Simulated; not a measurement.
**Molecular dynamics of Ga₄Cu₃C₄Cl₁₆O₄**

Input:

```yaml
crystal:
  lattice:
    - [-7.547111, -7.135957, 0.0]
    - [6.481765, -7.135957, 0.0]
    - [3.135677, 1.167808, 8.28436]
  atoms:
    - { symbol: Ga, position: [-0.02735716, 0.22212048, 0.74712004] }
    - { symbol: Ga, position: [0.99695169, 0.75779812, 0.23639505] }
    - { symbol: Cu, position: [0.12716664, 0.1481111, 0.19905269] }
    - { symbol: Cu, position: [0.90557224, 0.85259978, 0.76672048] }
    - { symbol: C, position: [0.96783312, 0.26957805, 0.1924167] }
    - { symbol: C, position: [0.0493606, 0.74441196, 0.81165525] }
    - { symbol: Cl, position: [0.67112375, 0.55452008, 0.9679958] }
    - { symbol: Cl, position: [0.35763645, 0.40050632, 0.01996604] }
    - { symbol: Cl, position: [0.65855095, 0.43802759, 0.36040105] }
    - { symbol: Cl, position: [0.35880301, 0.55944298, 0.60661277] }
    - { symbol: Cl, position: [0.93977008, 0.70470244, 0.43687477] }
    - { symbol: Cl, position: [0.14141213, 0.27847967, 0.62889133] }
    - { symbol: Cl, position: [0.87798023, 0.39745465, 0.80983251] }
    - { symbol: Cl, position: [0.04824318, 0.56888712, 0.13518273] }
    - { symbol: O, position: [0.86874384, 0.27580976, 0.21899096] }
    - { symbol: O, position: [0.13332699, 0.67577824, 0.79537269] }
    - { symbol: Ga, position: [0.52680539, 0.68562514, 0.73338882] }
    - { symbol: Ga, position: [0.52822535, 0.30063178, 0.24312342] }
    - { symbol: Cu, position: [0.42671709, 0.3869324, 0.8132882] }
    - { symbol: C, position: [0.42878342, 0.73592762, 0.2342277] }
    - { symbol: C, position: [0.56667459, 0.24514507, 0.82028463] }
    - { symbol: Cl, position: [0.15632137, 0.09122533, 1.00264039] }
    - { symbol: Cl, position: [0.85044499, 0.88392053, -0.01051281] }
    - { symbol: Cl, position: [0.12277755, 0.96658415, 0.34426109] }
    - { symbol: Cl, position: [0.86534416, 0.09112006, 0.58092961] }
    - { symbol: Cl, position: [0.34224847, 0.24503924, 0.36954518] }
    - { symbol: Cl, position: [0.6490976, 0.83574058, 0.59643653] }
    - { symbol: Cl, position: [0.40858613, 0.80845477, 0.8355926] }
    - { symbol: Cl, position: [0.58524898, 0.11034883, 0.20532443] }
    - { symbol: O, position: [0.39863608, 0.84780233, 0.24503446] }
    - { symbol: O, position: [0.65320183, 0.16482232, 0.82354225] }
basis:
  ecutwfc: 420.0
kpoints:
  mp_grid: { grid: [1, 1, 1] }
hamiltonian:
  xc: lda
scf:
  occupations: { method: fermi_dirac, width: 0.05 }
  lower_state_search: "off"
  max_iter: 50
md:
  timestep: 1
  n_steps: 200
  ensemble: nvt_langevin
  temperature: 1920.0
  initial_velocities: maxwell_boltzmann
  seed: 749052
  friction: 0.5
```

Run as:

```bash
$ dft run input.yaml --threads 2 --pin off --max-ram 5120MiB --backend cpu --events-out ev --progress --plain --runs-dir out
```

It goes on from the last frame of an earlier run, with new velocities.

Output, in part (step lines):

```
md step     0: t =     0.00 fs  T =  1858.1 K  F+E_penalty+E_count = -54400.44645125 eV  E_kin = 7.445376 eV  (23 SCF iters)
md step     1: t =     1.00 fs  T =  1936.9 K  F+E_penalty+E_count = -54400.37951272 eV  E_kin = 7.761164 eV  (17 SCF iters)
md step     2: t =     2.00 fs  T =  1988.4 K  F+E_penalty+E_count = -54400.30714743 eV  E_kin = 7.967794 eV  (18 SCF iters)
md step     3: t =     3.00 fs  T =  2065.0 K  F+E_penalty+E_count = -54400.21336915 eV  E_kin = 8.274449 eV  (18 SCF iters)
md step     4: t =     4.00 fs  T =  1388.1 K  F+E_penalty+E_count = -54400.22041587 eV  E_kin = 5.562274 eV  (19 SCF iters)
md step     5: t =     5.00 fs  T =  1688.0 K  F+E_penalty+E_count = -54400.31143044 eV  E_kin = 6.764094 eV  (17 SCF iters)
md step     6: t =     6.00 fs  T =  1641.9 K  F+E_penalty+E_count = -54400.40871759 eV  E_kin = 6.578994 eV  (15 SCF iters)
md step     7: t =     7.00 fs  T =  1937.2 K  F+E_penalty+E_count = -54400.38985608 eV  E_kin = 7.762618 eV  (16 SCF iters)
[... lines left out ...]
md step   200: t =   200.00 fs  T =  1506.0 K  F+E_penalty+E_count = -54398.66722210 eV  E_kin = 6.034739 eV  (16 SCF iters)
```

The steps, from the saved trajectory:

```tsv
time (fs)	T (K)	potential energy less start (eV)
0.0	1858	0.000
6.0	1642	0.038
12.0	1937	0.344
18.0	1869	0.084
24.0	2036	0.536
30.0	1975	0.358
36.0	1643	0.065
42.0	1860	0.058
48.0	2274	0.028
54.0	2056	0.305
60.0	2417	0.461
66.0	2075	0.799
72.0	2243	0.944
78.0	1703	1.406
84.0	1825	0.939
90.0	1849	1.408
96.0	1670	1.485
102.0	2205	1.888
108.0	1756	1.943
114.0	1803	2.184
120.0	1841	1.969
126.0	2233	1.418
132.0	1831	1.152
138.0	1880	0.745
144.0	1531	1.403
150.0	2132	1.167
156.0	1759	1.520
162.0	2191	1.280
168.0	1874	1.045
174.0	1813	1.401
180.0	1452	1.049
186.0	1828	1.192
192.0	1683	1.138
198.0	1990	1.679
```

All steps were run. A run of 0.2 ps of so small a system gives no equilibrium averages. The friction is so strong that the motion is overdamped, so the time scale means little. Limits of this set-up: coarse k mesh, odd electron count without spin.

Mean squared displacements from the first frame to the last, about the centre of mass: Ga 0.02 Å², Cu 0.04 Å², C 0.26 Å², Cl 0.05 Å², O 0.35 Å².

Last frame:

```xyz
31
Lattice="-7.5471 -7.1360 0.0000 6.4818 -7.1360 0.0000 3.1357 1.1678 8.2844" Properties=species:S:1:pos:R:3
Ga 3.922 -0.627 6.288
Ga -1.815 -12.339 1.926
Cu 0.851 -1.846 1.467
Cu 1.118 -11.647 6.370
C -5.061 -8.681 1.520
C 6.676 -4.659 6.643
Cl 1.483 -7.818 8.023
Cl -0.125 -5.228 0.183
Cl -0.820 -7.443 2.965
Cl 2.783 -5.939 4.891
Cl -1.331 -11.197 3.569
Cl 2.537 -2.263 5.395
Cl -1.420 -8.197 6.412
Cl 3.751 -4.509 0.875
O -4.077 -8.217 1.316
O 5.633 -4.658 6.783
Ga 2.833 -7.752 6.184
Ga -1.243 -5.521 2.068
Cu 1.744 -4.878 6.856
C 2.688 -8.679 2.439
C -0.085 -5.057 7.110
Cl 2.318 -0.722 8.221
Cl -0.801 -12.433 -0.043
Cl 6.312 -7.328 2.795
Cl -4.093 -6.222 4.829
Cl -0.033 -3.583 3.050
Cl 2.519 -10.055 5.217
Cl 4.832 -7.591 6.925
Cl -2.995 -4.798 1.822
O 3.660 -9.368 2.336
O -1.088 -4.688 6.530
```

Run time: 20 min on 2 threads of Arm Neoverse V2, with other jobs on the host, peak memory 0.86 GiB.
